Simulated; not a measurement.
This script for an equation of state with a fit of RbBiO₃, space group Pm-3m with the Python package of the program (0.2.0) holds a mistake.

`run_eos.py`:
```python
# -*- coding: utf-8 -*-
'''Bulk modulus of RbBiO3 from an E(V) curve.'''

import warnings

import dft as az
import numpy as np

vectors0 = np.array([
    [4.259822, 0.0, 0.0],
    [0.0, 4.259822, 0.0],
    [0.0, 0.0, 4.259822],
])
sites = [
    ('Rb', (0.0, 0.0, 0.0)),
    ('Bi', (0.5, 0.5, 0.5)),
    ('O', (0.5, 0.5, 0.0)),
    ('O', (0.5, 0.0, 0.5)),
    ('O', (0.0, 0.5, 0.5)),
]


def crystal_on(cell):
    crystal = az.Crystal(lattice=az.Lattice.of(cell))
    for symbol, position in sites:
        crystal = crystal.atom(symbol, position)
    return crystal

warnings.simplefilter('ignore', az.DeckWarning)

# uniform scaling of the cell
volumes, energies = [], []
for scale in np.linspace(0.88, 1.12, 7):
    cell = vectors0 * scale ** (1 / 3)
    setup = (
        crystal_on(cell).calculation()
        .occupations('fixed')
        .accuracy('low')
        .functional('LDA')
        .scf(extra_bands=6)
        .basis(420)
        .kpoints(5, 5, 5)
    )
    summary = setup.run(threads=1, backend='cpu').report
    volumes.append(abs(np.linalg.det(cell)) / len(sites))
    energies.append(summary['free_energy_ev'] / len(sites))
    print(f'V = {volumes[-1]:8.4f} A^3/atom  F = {energies[-1]:.5f} eV/atom')

# third-order Birch-Murnaghan: a cubic in V^(-2/3)
x = np.array(volumes) ** (-2 / 3)
poly = np.polynomial.Polynomial.fit(x, energies, 3).convert()
roots = poly.deriv().roots()
x0 = min((r.real for r in roots if abs(r.imag) < 1e-9 and poly.deriv(2)(r.real) > 0), key=lambda r: abs(r - x.mean()))
v0 = x0 ** -1.5
b0 = 4 / 9 * poly.deriv(2)(x0) * v0 ** (-7 / 3) * 160.21766
b1 = 4 + 2 / 3 * x0 * poly.deriv(3)(x0) / poly.deriv(2)(x0)
print(f'V0 = {v0:.4f} A^3/atom, B0 = {b0:.1f} GPa, dB/dP = {b1:.2f}')
```

```console
$ python run_eos.py
RunWarning: iter 1: σ=0 fill of 21 bands saw a band overlap (occupied 9.0758 eV > unoccupied 8.3810 eV) — on an unconverged iterate often a transient of an unconverged empty band; one that stands at the close is told there (band_overlap_at_count); if the run fails to converge, the spectrum is likely genuinely metallic at σ=0 — use a smearing of finite width or the tetrahedron method (which not every kind of run takes: see the entry of scf.occupations.method in the input reference), with at least one empty band (raise scf.n_extra_bands, or leave it out; where the count is already the smallest k-point's plane-wave count, raise basis.ecutwfc first)
RunWarning: a fill by count may have filled part of one level: at k-index 0 the highest filled band, 8.144964 eV, and the lowest empty band, 8.144964 eV, stand 1.828e-12 eV apart, within the solve's uncertainty, 3.162e-4 eV. If they are one level, whatever splits it, however little, can move the result. A smearing (`scf.occupations.method` with a `width`) well over the split that the run's distortions make, where the deck can take one, can fill the level evenly. On an open shell (a free atom, a radical) an even fill, a smearing's or one that the run's symmetry operations hold, can lie tenths of an eV above a state that splits the level, and an energy difference taken against it is then off by as much. To look for that state on an open shell, re-run with `crystal.symmetry.detect: false`, without `crystal.symmetry.time_reversal: true` (on a non-collinear deck from a starting moment too), where the deck allows it, and compare the energies; that run can end on one of several states, or fail to converge. If the gap is true, a tighter SCF threshold (`scf.convergence.dr2_threshold`, or `saddle.dr2_threshold`, `phonons.dr2_threshold` by `fd` or `hamiltonian.hubbard.lr.dr2_threshold` where [...]
RunWarning: the bands overlap at the fill by count (21 filled at each k-point of a channel): the highest filled level, 8.813908 eV at k-index 9, stands 0.6689 eV over the lowest empty one, 8.144964 eV at k-index 0, so that a fill of the lowest levels lies lower and no gap is reported. A metal, or a carrier in a host's bands, wants a smearing of finite width or the tetrahedron method (`scf.occupations.method`). A defect's level that its images broaden is meant whole, and this fill is then the right one; a shifted mesh or single k-points narrow the overlap
V =  13.6046 A^3/atom  F = -3384.03937 eV/atom
V =  14.2230 A^3/atom  F = -3384.06595 eV/atom
V =  14.8414 A^3/atom  F = -3384.06984 eV/atom
V =  15.4598 A^3/atom  F = -3384.05682 eV/atom
V =  16.0782 A^3/atom  F = -3384.03017 eV/atom
V =  16.6966 A^3/atom  F = -3383.99352 eV/atom
Traceback (most recent call last):
  File "run_eos.py", line 44, in <module>
    summary = setup.run(threads=1, backend='cpu').report
              ~~~~~~~~~^^^^^^^^^^^^^^^^^^^^^^^^^^
  ...
dft.NonConvergedError: did not converge after 100 iterations: dr2 = 1.15e-3 (threshold 1.00e-7), under the density mixer `msr1`, which `scf.mixing.algorithm: auto` chose by the deck's other keys (type `scf.mixing.algorithm: msr1` to keep it); at k-index 0, counted from 0 in this SCF's own list of k-points, the highest band that the last eigensolve's fill by count filled, 5.094235 eV, and the lowest that it left empty, 5.094235 eV, lay 5.857e-8 eV apart, the closest at any k-point: where those lie closer than the levels still move from one iteration to the next, and no symmetry of the run holds them equal, such a fill need not settle, and opposed starting moments at zero total moment, or else a narrow smearing, may settle it (`scf.occupations.method`, Limitations, in the input reference); raise `scf.max_iter`, which need not help a stalled SCF, or adjust the mixing (`scf.mixing`) or, under a smearing, its width (`scf.occupations.width`, in either direction: another width is another result); this SCF holds its density and magnetisation to the symmetry operations that it keeps, and cannot end on a state that breaks one of them: if the state sought breaks one, re-run with [...]
$ echo $?
1
```
(Warnings from the package without file and line, shortened, repeats left out; library frames cut from the traceback.)

What is wrong, and how is it mended?

The fault: fixed occupations, though the bands overlap at this level of theory. The change:

```diff
--- before
+++ after
@@ -36,3 +36,3 @@
         crystal_on(cell).calculation()
-        .occupations('fixed')
+        .occupations('fermi_dirac', width=0.1)
         .accuracy('low')
```

The mended script runs so:

```console
$ python run_eos.py
V =  13.6046 A^3/atom  F = -3384.04903 eV/atom
V =  14.2230 A^3/atom  F = -3384.07979 eV/atom
V =  14.8414 A^3/atom  F = -3384.08927 eV/atom
V =  15.4598 A^3/atom  F = -3384.08312 eV/atom
V =  16.0782 A^3/atom  F = -3384.06377 eV/atom
V =  16.6966 A^3/atom  F = -3384.03433 eV/atom
V =  17.3150 A^3/atom  F = -3383.99569 eV/atom
V0 = 14.8896 A^3/atom, B0 = 99.4 GPa, dB/dP = 4.34
```

Caveats:
- The settings weren't tested for convergence.
- The mesh is modest for a metal, so energies can be off by several to tens of meV an atom and pressures by half a GPa or more; differences at equal mesh fare better.
- Spin-orbit coupling, which matters for elements this heavy, is left out.
- The structure comes from a database of computed cells and needn't be a stable or known phase.
- The whole script took 7 s on 1 thread of Arm Neoverse V2 (shared host), peak memory 0.39 GiB.
